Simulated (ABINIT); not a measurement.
SnSe2 in ABINIT: the effect of target pressure

The system is SnSe2.

```xyz
3
Lattice="3.8110 0.0000 0.0000 -1.9055 3.3004 0.0000 0.0000 0.0000 6.1360" Properties=species:S:1:pos:R:3 pbc="T T T"
Sn    0.0000    0.0000    0.0000
Se    1.9055    1.1001    4.6081
Se    0.0000    2.2003    1.5279
```

Alike in all runs:

- Program: ABINIT 10.8.3 (patched build)
- Task: relaxation of cell and atoms
- Functional: PBE
- Potentials or basis: JTH PAW PBE v2.0
- Cutoff: 599 eV
- k mesh: 6 × 6 × 4
- Occupations: fermi-dirac, width 0.05 eV
- Spin: no spin polarisation

Each run relaxes the cell or the atoms first.

**Question.** One run gave: relaxed volume 22.29 Å³/atom. Which target pressure did it use?
A. 5 GPa
B. 10 GPa
C. 30 GPa
D. 20 GPa

**Answer.** B.

| target pressure | relaxed volume (Å³/atom) |
| --- | --- |
| 5 GPa | 24.08 |
| 10 GPa | 22.29 |
| 20 GPa | 20.36 |
| 30 GPa | 19.05 |

Caveats: this functional lacks dispersion, which binds the layers, so the pressure and a relaxed spacing across them are unreliable; the volume moved by over 15 % (some runs); the atomic spheres overlap (some runs).

Time and hardware: 4 timed runs behind this (PBE cell relaxation; inputs of 3 atoms) took 6.5 to 7.2 min of wall time each, on one thread of Arm Neoverse V2. Launch command: `abinit run.abi > log 2>&1`. The hosts were shared with other jobs, which can slow a run.
